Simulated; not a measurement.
**Co3Ge2: lattice vibrations and screening**

Aim: for Co3Ge2, find the equilibrium cell, tighten the relaxation for response calculations and get the zone-centre modes.

Computed with an electronic-structure code (DFT LDA, scalar-relativistic, plane waves, PAW, unless a step's input says otherwise).

**1. Starting point**

It takes space group P-6m2 (No. 187, hexagonal). Conventional cell: a = 3.902 Å, b = 3.902 Å, c = 4.840 Å, α = 90.00°, β = 90.00°, γ = 120.00°. Co (site symmetry 3m) has 5 Co at 2.35 to 2.58 Å and 6 Ge at 2.54 to 2.58 Å in its first shell of neighbours. Around Co (site symmetry -6m2) lie 5 Ge at 2.25 to 2.42 Å and 6 Co at 2.58 Å. Around Ge (site symmetry -6m2) lie 8 Co at 2.42 to 2.54 Å. Around Ge (site symmetry -6m2) lie 9 Co at 2.25 to 2.58 Å.

Structure file:

```
CELL_PARAMETERS angstrom
3.90240 0.00000 0.00000
-1.95120 3.37958 0.00000
0.00000 0.00000 4.84032
ATOMIC_POSITIONS crystal
Co 0.66667 0.33333 0.24227
Co 0.66667 0.33333 0.75773
Co 0.00000 0.00000 0.50000
Ge 0.00000 0.00000 0.00000
Ge 0.33333 0.66667 0.50000
```

Source of the structure: the Materials Project (structure only).

**2. Quick check of gap, pressure and forces**

input.yaml

```yaml
crystal:
  lattice:
    - [3.9024008337, 0.0, 0.0]
    - [-1.9512004168, 3.3795782577, 0.0]
    - [0.0, 0.0, 4.84032033]
  atoms:
    - { symbol: Co, position: [0.66666667, 0.33333333, 0.24226979], spin: 3.0 }
    - { symbol: Co, position: [0.66666667, 0.33333333, 0.75773021], spin: 3.0 }
    - { symbol: Co, position: [0.0, 0.0, 0.5], spin: 3.0 }
    - { symbol: Ge, position: [0.0, 0.0, 0.0] }
    - { symbol: Ge, position: [0.33333333, 0.66666667, 0.5] }
basis:
  ecutwfc: 420
kpoints:
  mp_grid: { grid: [6, 6, 4] }
hamiltonian:
  xc: lda
scf:
  occupations: { method: gaussian, width: 0.1 }
  lower_state_search: "off"
output:
  forces: true
  stress: true
  eigenvalues: true
  populations: true
magnetization:
  spin_polarized: true
```

Run with:

```bash
$ dft run input.yaml --threads 2 --pin off --max-ram 6144MiB --backend cpu --events-out ev --progress --plain --runs-dir out
```

Log, shortened:

```text
Warning: RAYON_NUM_THREADS=2 ignored (pool sized by the plan → 2); use --threads N
[...]
Pseudopotentials: kind: paw
Pseudopotential: Co, paw, valence charge 17, recommended cutoff 420 eV (normal), Co.paw
Pseudopotential: Ge, paw, valence charge 14, recommended cutoff 420 eV (normal), Ge.paw
Functional definition: SPW92
[...]
Crystal: 5 atoms, lattice volume = 63.836 Å³
Basis set: ecut = 420 eV, 1265 PW (Γ)
Bands: 53, of which v1, the nominal top of the filled ones, is band 40 counted from 1 (39 counted from 0)
Symmetry: 12 space group operations
Space group: P-6m2 (ITA 187), of the structure as read, at distance tolerance 4.0e-5 Å
Magnetic group: BNS 187.209 (UNI 1439), of the structure as read, at distance tolerance 4.0e-5 Å
[...]
  atom   1  Co    -0.00000000     0.00000000     0.09886250
  atom   2  Co     0.00000000     0.00000000    -0.09886250
  atom   3  Co     0.00000000     0.00000000     0.00000000
  atom   4  Ge    -0.00000000    -0.00000000     0.00000000
  atom   5  Ge     0.00000000     0.00000000     0.00000000
[...]
--- Stress (GPa, compression-positive) ---
      -10.672252      -0.000000       0.000000
        0.000000     -10.672252       0.000000
        0.000000       0.000000      -9.696870
  P = ⅓ Tr σ = -10.3471 GPa (-103.471 kbar)
--- Band table (eV; the first three rows and the last of 42) ---
[...]
--- Löwdin populations: 5 sites ---
  site symbol       q [e]    m [muB]
     0     Co     16.5667     0.6710
     1     Co     16.5667     0.6710
     2     Co     16.6336     0.3499
     3     Ge     14.3786    -0.0377
     4     Ge     14.3498    -0.0444
  spilling = 0.006387 (of n_electrons = 79.000000)
```

It took 13 s on 2 threads of Oxide Virtual Turin-like (Zen 5), shared host; peak memory 0.41 GiB.

Per atom:

```csv
atom,moment in the atom's sphere (μB),Löwdin electrons
Co1,0.66,16.57
Co2,0.66,16.57
Co3,0.34,16.63
Ge4,-0.02,14.38
Ge5,-0.02,14.35
```

The Löwdin counts miss 0.50 of the 79 electrons, which the atomic orbitals do not span, so they are no charges.

From the probe: pressure -10.3 GPa, largest force 0.10 eV/Å, gap on this mesh none (metal). With stress or forces this large, a rough relaxation on a coarse mesh goes ahead of the careful one.

**3. Rough relaxation on the coarse mesh**

input.yaml

```yaml
crystal:
  lattice:
    - [3.9024008337, 0.0, 0.0]
    - [-1.9512004168, 3.3795782577, 0.0]
    - [0.0, 0.0, 4.84032033]
  atoms:
    - { symbol: Co, position: [0.66666667, 0.33333333, 0.24226979], spin: 0.73 }
    - { symbol: Co, position: [0.66666667, 0.33333333, 0.75773021], spin: 0.73 }
    - { symbol: Co, position: [0.0, 0.0, 0.5], spin: 0.38 }
    - { symbol: Ge, position: [0.0, 0.0, 0.0] }
    - { symbol: Ge, position: [0.33333333, 0.66666667, 0.5] }
basis:
  ecutwfc: 420
kpoints:
  mp_grid: { grid: [6, 6, 4] }
hamiltonian:
  xc: lda
scf:
  occupations: { method: gaussian, width: 0.1 }
output:
  forces: true
  stress: true
  eigenvalues: true
  populations: true
magnetization:
  spin_polarized: true
relax:
  adjacent_minimum: "off"
  f_tol: 0.05
  max_steps: 80
  cell: { stress_tol: 0.5 }
```

Run with:

```bash
$ dft run input.yaml --threads 2 --pin off --max-ram 6144MiB --backend cpu --events-out ev --progress --plain --runs-dir out
```

Log:

```text
Warning: RAYON_NUM_THREADS=2 ignored (pool sized by the plan → 2); use --threads N
Engine: dft, x86_64-unknown-linux-gnu
[... 4 set-up lines as earlier in the session ...]
  exchange = slater_x
  correlation = pw_c
Crystal: 5 atoms, lattice volume = 63.836 Å³
Basis set: ecut = 420 eV, 1265 PW (Γ)
Bands: 49, of which v1, the nominal top of the filled ones, is band 40 counted from 1 (39 counted from 0)
[... 2 set-up lines as earlier in the session ...]
Magnetic group: BNS 187.209 (UNI 1439), of the structure as read, at distance tolerance 4.0e-5 Å
k-points: 21 of 144 (time reversal used)
Non-local potential: Co, projectors of the file, l = 0: 3, l = 1: 2, l = 2: 3, l = 3: 1
Non-local potential: Ge, projectors of the file, l = 0: 2, l = 1: 2, l = 2: 3, l = 3: 1
PAW form: soft (Blöchl's): semilocal exchange-correlation on the pseudo side does not see the compensation charge
PAW frozen core: Co, regenerated for the run's functional, and the local potential with it (the file was generated under x = pbe(κ = 0.804, μ = 0.2195149727645171), c = pbe(β = 0.06672455060314922))
PAW frozen core: Ge, regenerated for the run's functional, and the local potential with it (the file was generated under x = pbe(κ = 0.804, μ = 0.2195149727645171), c = pbe(β = 0.06672455060314922))
PAW one-centre angular grid: Co, 590 points (default); XC on 64 Gauss nodes
PAW one-centre angular grid: Ge, 590 points (default); XC on 64 Gauss nodes
Initial density: superposition of atomic densities (chi_scale 0.1, normalization cell)
Starting moments: Σ|m| = 1.84 μB on 3 of 5 sites
Initial wavefunctions: pseudopotential atomic-orbital guess
Functional: x = slater, c = lda
iter 1 solved again at ethr=2.92e-3 eV; its pass at ethr=3.10e-3 eV (dr2=2.30e0 eV) is discarded
SCF iter   1: F=—  HF=-23616.720681 eV  |F-HF|=—  |Δ(HF+E_count)|=         —  Δρ=5.01e-2 (↑2.94e-2 ↓5.01e-2)  dr2=2.33e0  dr2_m=1.09e-1  M=1.883 μB ∫|m|=2.023 μB  β_m=0.30  ethr=2.92e-3  ⟨swp⟩=1.4  Hψ=8961  notcnv=0
Mixer restart at iter 1: flushing history
preconditioner: auto → Kerker (q_TF=auto, 2.827 Å⁻¹)  [metal: Δε(μ)=0.009 eV  Ē_g=14.749 eV  σ=0.100 eV  W_gap=0.05  n_scr=22 (ndim 8)  ℏωp=34.5 eV  f_vac=0.000  D(μ)=6.05/eV (n_scr^D=84)]
spin=Collinear: Kerker preconditioning applied to the charge; magnetization (m = ρ↑ − ρ↓) channel mixes plain (no charge-response kernel on spin).
SCF iter   2: F=—  HF=-23616.879012 eV  |F-HF|=—  |Δ(HF+E_count)|=   1.58e-1  Δρ=2.10e-2 (↑2.10e-2 ↓2.09e-2)  dr2=1.40e0  dr2_m=7.39e-2  M=1.897 μB ∫|m|=2.057 μB  β_m=0.35  ethr=2.92e-3  ⟨swp⟩=2.3  Hψ=2964  notcnv=0
SCF iter   3: F=—  HF=-23618.608952 eV  |F-HF|=—  |Δ(HF+E_count)|=    1.73e0  Δρ=2.08e-2 (↑2.08e-2 ↓1.64e-2)  dr2=1.46e0  dr2_m=3.36e-2  M=1.873 μB ∫|m|=2.057 μB  β_m=0.39  ethr=1.77e-3  ⟨swp⟩=2.0  Hψ=2610  notcnv=0  defer=133
SCF iter   4: F=—  HF=-23620.263973 eV  |F-HF|=—  |Δ(HF+E_count)|=    1.66e0  Δρ=1.32e-2 (↑1.32e-2 ↓1.23e-2)  dr2=8.71e-1  dr2_m=5.07e-3  M=1.805 μB ∫|m|=2.024 μB  β_m=0.43  ethr=1.77e-3  ⟨swp⟩=2.1  Hψ=2761  notcnv=0  defer=145
SCF iter   5: F=—  HF=-23620.641105 eV  |F-HF|=—  |Δ(HF+E_count)|=   3.77e-1  Δρ=1.17e-2 (↑1.17e-2 ↓1.06e-2)  dr2=2.09e-1  dr2_m=6.13e-4  M=1.715 μB ∫|m|=1.960 μB  β_m=0.54  ethr=1.10e-3  ⟨swp⟩=2.8  Hψ=3300  notcnv=0  defer=145
SCF iter   6: F=—  HF=-23620.495466 eV  |F-HF|=—  |Δ(HF+E_count)|=         —  Δρ=1.68e-2 (↑1.68e-2 ↓4.64e-3)  dr2=1.27e-1  dr2_m=3.44e-2  M=1.534 μB ∫|m|=1.783 μB  β_m=0.54  ethr=2.64e-4  ⟨swp⟩=2.0  Hψ=3203  notcnv=0  defer=142
Mixer restart at iter 6: flushing history
SCF iter   7: F=—  HF=-23620.578576 eV  |F-HF|=—  |Δ(HF+E_count)|=   8.31e-2  Δρ=4.25e-3 (↑4.25e-3 ↓3.16e-3)  dr2=1.39e-2  dr2_m=5.44e-3  M=1.552 μB ∫|m|=1.793 μB  β_m=0.65  ethr=1.61e-4  ⟨swp⟩=2.0  Hψ=3003  notcnv=0  defer=141
SCF iter   8: F=—  HF=-23620.592040 eV  |F-HF|=—  |Δ(HF+E_count)|=   1.35e-2  Δρ=5.50e-3 (↑5.50e-3 ↓5.39e-3)  dr2=5.30e-2  dr2_m=3.86e-5  M=1.581 μB ∫|m|=1.814 μB  β_m=0.58  ethr=1.76e-5  ⟨swp⟩=2.0  Hψ=3807  notcnv=0  defer=141
SCF iter   9: F=—  HF=-23620.590635 eV  |F-HF|=—  |Δ(HF+E_count)|=   1.41e-3  Δρ=1.46e-3 (↑1.19e-3 ↓1.46e-3)  dr2=2.84e-3  dr2_m=4.45e-4  M=1.590 μB ∫|m|=1.821 μB  β_m=0.79  ethr=1.76e-5  ⟨swp⟩=2.0  Hψ=4049  notcnv=0  defer=141
SCF iter  10: F=—  HF=-23620.590487 eV  |F-HF|=—  |Δ(HF+E_count)|=   1.48e-4  Δρ=6.81e-4 (↑4.60e-4 ↓6.81e-4)  dr2=6.91e-4  dr2_m=1.01e-5  M=1.588 μB ∫|m|=1.821 μB  β_m=0.90  ethr=3.59e-6  ⟨swp⟩=2.0  Hψ=3789  notcnv=0  defer=141
SCF iter  11: F=—  HF=-23620.590584 eV  |F-HF|=—  |Δ(HF+E_count)|=   9.73e-5  Δρ=1.11e-3 (↑1.01e-3 ↓1.11e-3)  dr2=1.67e-3  dr2_m=1.73e-5  M=1.583 μB ∫|m|=1.815 μB  β_m=0.62  ethr=8.75e-7  ⟨swp⟩=2.0  Hψ=3701  notcnv=0  defer=141  recentre
SCF iter  12: F=—  HF=-23620.590414 eV  |F-HF|=—  |Δ(HF+E_count)|=   1.70e-4  Δρ=1.34e-4 (↑9.88e-5 ↓1.34e-4)  dr2=6.61e-5  dr2_m=7.05e-7  M=1.584 μB ∫|m|=1.816 μB  β_m=0.81  ethr=8.75e-7  ⟨swp⟩=2.0  Hψ=3698  notcnv=0  defer=141
SCF iter  13: F=—  HF=-23620.590408 eV  |F-HF|=—  |Δ(HF+E_count)|=   5.86e-6  Δρ=1.15e-4 (↑4.95e-5 ↓1.15e-4)  dr2=1.80e-5  dr2_m=8.05e-7  M=1.583 μB ∫|m|=1.815 μB  β_m=0.91  ethr=8.37e-8  ⟨swp⟩=2.1  Hψ=2439  notcnv=0  defer=141
SCF iter  14: F=—  HF=-23620.590407 eV  |F-HF|=—  |Δ(HF+E_count)|=   7.38e-7  Δρ=6.11e-5 (↑5.78e-5 ↓6.11e-5)  dr2=6.81e-6  dr2_m=3.64e-8  M=1.582 μB ∫|m|=1.814 μB  β_m=0.90  ethr=2.28e-8  ⟨swp⟩=2.0  Hψ=3004  notcnv=0  defer=141
SCF iter  15: F=—  HF=-23620.590407 eV  |F-HF|=—  |Δ(HF+E_count)|=   1.32e-8  Δρ=5.71e-5 (↑4.20e-5 ↓5.71e-5)  dr2=4.24e-6  dr2_m=1.53e-7  M=1.582 μB ∫|m|=1.815 μB  β_m=0.94  ethr=8.63e-9  ⟨swp⟩=2.0  Hψ=2308  notcnv=0  defer=141
SCF iter  16: F=—  HF=-23620.590407 eV  |F-HF|=—  |Δ(HF+E_count)|=   9.81e-8  Δρ=2.80e-5 (↑1.62e-5 ↓2.80e-5)  dr2=8.78e-7  dr2_m=6.50e-8  M=1.583 μB ∫|m|=1.815 μB  β_m=0.97  ethr=5.36e-9  ⟨swp⟩=2.0  Hψ=2701  notcnv=0  defer=141
SCF iter  17: F=—  HF=-23620.590407 eV  |F-HF|=—  |Δ(HF+E_count)|=   8.95e-8  Δρ=8.10e-6 (↑7.14e-6 ↓8.10e-6)  dr2=1.05e-7  dr2_m=9.09e-10  M=1.583 μB ∫|m|=1.815 μB  β_m=0.98  ethr=1.11e-9  ⟨swp⟩=2.2  Hψ=2673  notcnv=0  defer=141
SCF iter  18: F=—  HF=-23620.590407 eV  |F-HF|=—  |Δ(HF+E_count)|=   6.12e-9  Δρ=8.58e-6 (↑5.69e-6 ↓8.58e-6)  dr2=8.54e-8  dr2_m=1.47e-9  M=1.583 μB ∫|m|=1.815 μB  β_m=0.82  ethr=1.32e-10  ⟨swp⟩=2.0  Hψ=2636  notcnv=0  defer=141
SCF iter  19: F=-23620.590407 eV  HF=-23620.590407 eV  |F-HF|=2.46e-9  |Δ(HF+E_count)|=   7.53e-9  Δρ=1.76e-6 (↑7.33e-7 ↓1.76e-6)  dr2=3.40e-9  dr2_m=2.16e-10  M=1.583 μB ∫|m|=1.815 μB  ethr=1.08e-10  ⟨swp⟩=8.1  Hψ=7741  notcnv=0
SCF 1 converged in 19 iterations: F = -23620.590407 eV  dr2 = 3.40e-9
relax step   1: F+E_penalty+E_count = -23620.59040686 eV  Δ(F+E_penalty+E_count) = +0.000e0 eV  max|allowed force component| = 9.883e-2 eV/Å  Δτ_max = 0.0000 Å  P = -10.347 GPa  Ω = 63.836 Å³  (19 SCF iters, dr2 threshold 1.00e-7 eV, accepted)
[... 23 lines left out ...]
relax step   2: F+E_penalty+E_count = -23620.69849261 eV  Δ(F+E_penalty+E_count) = -1.081e-1 eV  max|allowed force component| = 1.070e-1 eV/Å  Δτ_max = 0.0012 Å  P = -3.777 GPa  Ω = 61.497 Å³  energy of the carried Pulay correction = +2.308e-3 eV  (14 SCF iters, dr2 threshold 5.00e-7 eV, accepted)
[... 17 lines left out ...]
relax step   3: F+E_penalty+E_count = -23620.71411595 eV  Δ(F+E_penalty+E_count) = -1.562e-2 eV  max|allowed force component| = 4.697e-2 eV/Å  Δτ_max = 0.0035 Å  P = +0.536 GPa  Ω = 60.213 Å³  energy of the carried Pulay correction = +3.612e-3 eV  (11 SCF iters, dr2 threshold 5.00e-7 eV, accepted)
[... 14 lines left out ...]
relax step   4: F+E_penalty+E_count = -23620.71434588 eV  Δ(F+E_penalty+E_count) = -2.299e-4 eV  max|allowed force component| = 6.753e-4 eV/Å  Δτ_max = 0.0025 Å  P = +0.020 GPa  Ω = 60.359 Å³  energy of the carried Pulay correction = +3.462e-3 eV  (9 SCF iters, dr2 threshold 5.00e-7 eV, accepted)
[... 16 lines left out ...]
relax step   5: F+E_penalty+E_count = -23620.71174214 eV  Δ(F+E_penalty+E_count) = +2.604e-3 eV  max|allowed force component| = 1.004e-3 eV/Å  Δτ_max = 0.0000 Å  P = -0.045 GPa  Ω = 60.359 Å³  stress off target by 1.05e-1 GPa  SCF on the basis re-selected at this cell (its energy is not comparable with the rows above)  (11 SCF iters)
basis re-selected at this cell: Δ(F+E_penalty+E_count) = +2.604e-3 eV, ΔP = -0.065 GPa vs the last step (what re-selecting the basis moved, of the pressure what is left beyond the Pulay correction that the steps carried, after the strain that the cell walked since its last selection, with what the two solves' SCF thresholds leave and, on support functions, any second-order correction that the steps lacked; it is no measure of the basis error at this ecutwfc). The dense FFT grid was sized anew with the basis: this SCF ran on 27×27×32 points, the steps before it on 27×27×36, so part of this shift can come from that change (see relax.cell in the input reference). This SCF's stress stands 1.05e-1 GPa from its target on what of the cell is left free (relax.cell.stress_tol is 5.00e-1 GPa) and its largest allowed force component is 1.00e-3 eV/Å (relax.f_tol is 5.00e-2 eV/Å): within both
SCF converged after 11 iterations
Magnetization: 1.3573 μB (40.1787 up, 38.8213 down)
Absolute magnetization: 1.5379 μB (∫|ρ↑−ρ↓|, with the PAW one-centre terms)
Spin contamination: 0.0173 ħ² per cell (⟨S²⟩ above its minimum at these occupations)
Per-site moments (μB) at R_I (Å): [(0.5545785659260255, 0.9585587085039536), (0.554578565926026, 0.9585587085039536), (0.3091767344647997, 0.9107214476306562), (-0.016079806864482734, 0.983024540362366), (-0.01330145247933561, 0.9107214476306562)]
Free energy (F): -23620.711742 eV
Harris-Foulkes:  -23620.711742 eV  (|F-HF|=3.08e-9)
Internal energy: -23620.690511 eV  (E = F + TS)
E sigma→0 (E₀):  -23620.701126 eV
Entropy (-TS):   -0.021231 eV (-4.246 meV/atom)
Fermi energy:    16.837334 eV
--- Per-component energies (eV) ---
  E_band       = -875.308177
  E_kinetic    = 1602.173297
  E_local      = -13468.695392  (includes V_loc(G=0)·N_el)
  E_nonlocal   = 2234.920787
  E_hartree    = 5814.093843
  E_xc         = -628.751755
  E_vxc        = -751.420956  (∫ρ·V_xc dr)
  E_paw        = -8250.586767  (= ΣΔE_a)
  E_vpaw       = -2120.474373  (= ΣTr[D̂ρ^β])
  E_aug_tail   = 0.000773  (compensation charges beyond the density's cutoff)
  E_ewald      = -10928.916701
  E_core_change = 5.071404  (= ΣΔE_core)
  E_smearing   = -0.021231  (= −TS)
  E_closure    = 0.000000  (closes the sum)
  Σ components = -23620.711742   (vs F -23620.711742, Δ=0.00e0)
--- Forces (eV/Å), atoms counted from 1 ---
  atom   1  Co     0.00000000     0.00000000     0.00100367
  atom   2  Co     0.00000000     0.00000000    -0.00100367
  atom   3  Co     0.00000000     0.00000000     0.00000000
  atom   4  Ge     0.00000000    -0.00000000     0.00000000
  atom   5  Ge     0.00000000     0.00000000     0.00000000
  max |Σ_I F_I| component: 4.26e-16 eV/Å
--- Stress (GPa, compression-positive) ---
       -0.104836       0.000000       0.000000
        0.000000      -0.104836       0.000000
        0.000000       0.000000       0.075238
  P = ⅓ Tr σ = -0.0448 GPa (-0.448 kbar)
--- Band table (eV; the first three rows and the last of 42) ---
  k-point 0 ↑: bands = ["-77.4231", "-77.3788", "-77.3522", "-41.4536", "-41.1941", "-41.1941", "-41.1788", "-41.1024", "-40.9695", "-40.9695", "-40.9532", "-40.9532", "-7.7829", "-7.7448", "-7.7448", "-7.6913", "-7.6913", "-7.5912", "-7.5636", "-7.5636", "-7.5604", "-7.5604", "4.0573", "8.8503", "11.0940", "12.0508", "12.0508", "13.3770", "13.9403", "13.9403", "13.9528", "13.9528", "14.8958", "14.8958", "16.0141", "16.0141", "16.2625", "16.5976", "16.5976", "17.9207", "19.5594", "19.5594", "20.5055", "21.2194", "21.2194", "21.6118", "23.5075", "23.7802", "23.7802"]
[... 3 lines left out ...]
--- Relaxed structure (4 steps of the walk, 4 accepted, 1 SCFs on fresh bases) ---
  F+E_penalty+E_count = -23620.71174214 eV   max|allowed force component| = 1.004e-3 eV/Å   (the final SCF, on the basis selected at the relaxed cell)
  cell:  # Å, volume = 60.3595 Å³
    - [3.8240383487005465, -2.8287748395420676e-11, 0.0]
    - [-1.9120191743257753, 3.3117143550347126, 0.0]
    - [0.0, 0.0, 4.766179589635715]
  atoms:
    - { symbol: Co, position: [0.6666666666666666, 0.3333333333333334, 0.24377791935657228] }
    - { symbol: Co, position: [0.6666666666666666, 0.3333333333333334, 0.7562220806434278] }
    - { symbol: Co, position: [-4.218847481995066e-17, 3.70074342231036e-17, 0.49999999999999994] }
    - { symbol: Ge, position: [-4.218847481995066e-17, 3.70074342231036e-17, 1.7919511083027922e-20] }
    - { symbol: Ge, position: [0.33333333333333337, 0.6666666666666667, 0.49999999999999994] }
--- Löwdin populations: 5 sites ---
  site symbol       q [e]    m [muB]
     0     Co     16.5813     0.5631
     1     Co     16.5813     0.5631
     2     Co     16.6501     0.3146
     3     Ge     14.3575    -0.0298
     4     Ge     14.3255    -0.0328
  spilling = 0.006385 (of n_electrons = 79.000000)
```

Run time: 48 s. Hardware: 2 threads of Oxide Virtual Turin-like (Zen 5), shared host; peak memory 0.46 GiB.

The steps of the relaxation:

| step | E - E(step 1) (eV/cell) | largest force component (eV/Å) | pressure (GPa) | volume (Å³) |
| --- | --- | --- | --- | --- |
| 1 | 0.0000 | 0.0988 | -10.35 | 63.84 |
| 2 | -0.1081 | 0.1070 | -3.78 | 61.50 |
| 3 | -0.1237 | 0.0470 | 0.54 | 60.21 |
| 4 | -0.1239 | 0.0007 | 0.02 | 60.36 |
| 5 | -0.1213 | 0.0010 | -0.04 | 60.36 |

Step 1 is the start. Step 5 repeats the geometry before it on a plane-wave basis chosen anew for that cell, so its energy need not be comparable with the rows above.

|  | before | after | change |
| --- | --- | --- | --- |
| a (Å) | 3.902 | 3.824 | -2.0 % |
| b (Å) | 3.902 | 3.824 | -2.0 % |
| c (Å) | 4.840 | 4.766 | -1.5 % |
| volume (Å³/atom) | 12.77 | 12.07 | -5.4 % |
| shortest distance (Å) | 2.253 | 2.208 | -2.0 % |
| space group (0.01 Å) | P-6m2 | P-6m2 | same |

The run keeps the 12 symmetry operations of the start, so it could not have lowered the symmetry.

By site:

```csv
atom,moment in the atom's sphere (μB),Löwdin electrons
Co1,0.55,16.58
Co2,0.55,16.58
Co3,0.31,16.65
Ge4,-0.02,14.36
Ge5,-0.01,14.33
```

The Löwdin counts miss 0.50 of the 79 electrons, which the atomic orbitals do not span, so they are no charges.

(Part 1 of 4 ends here.)
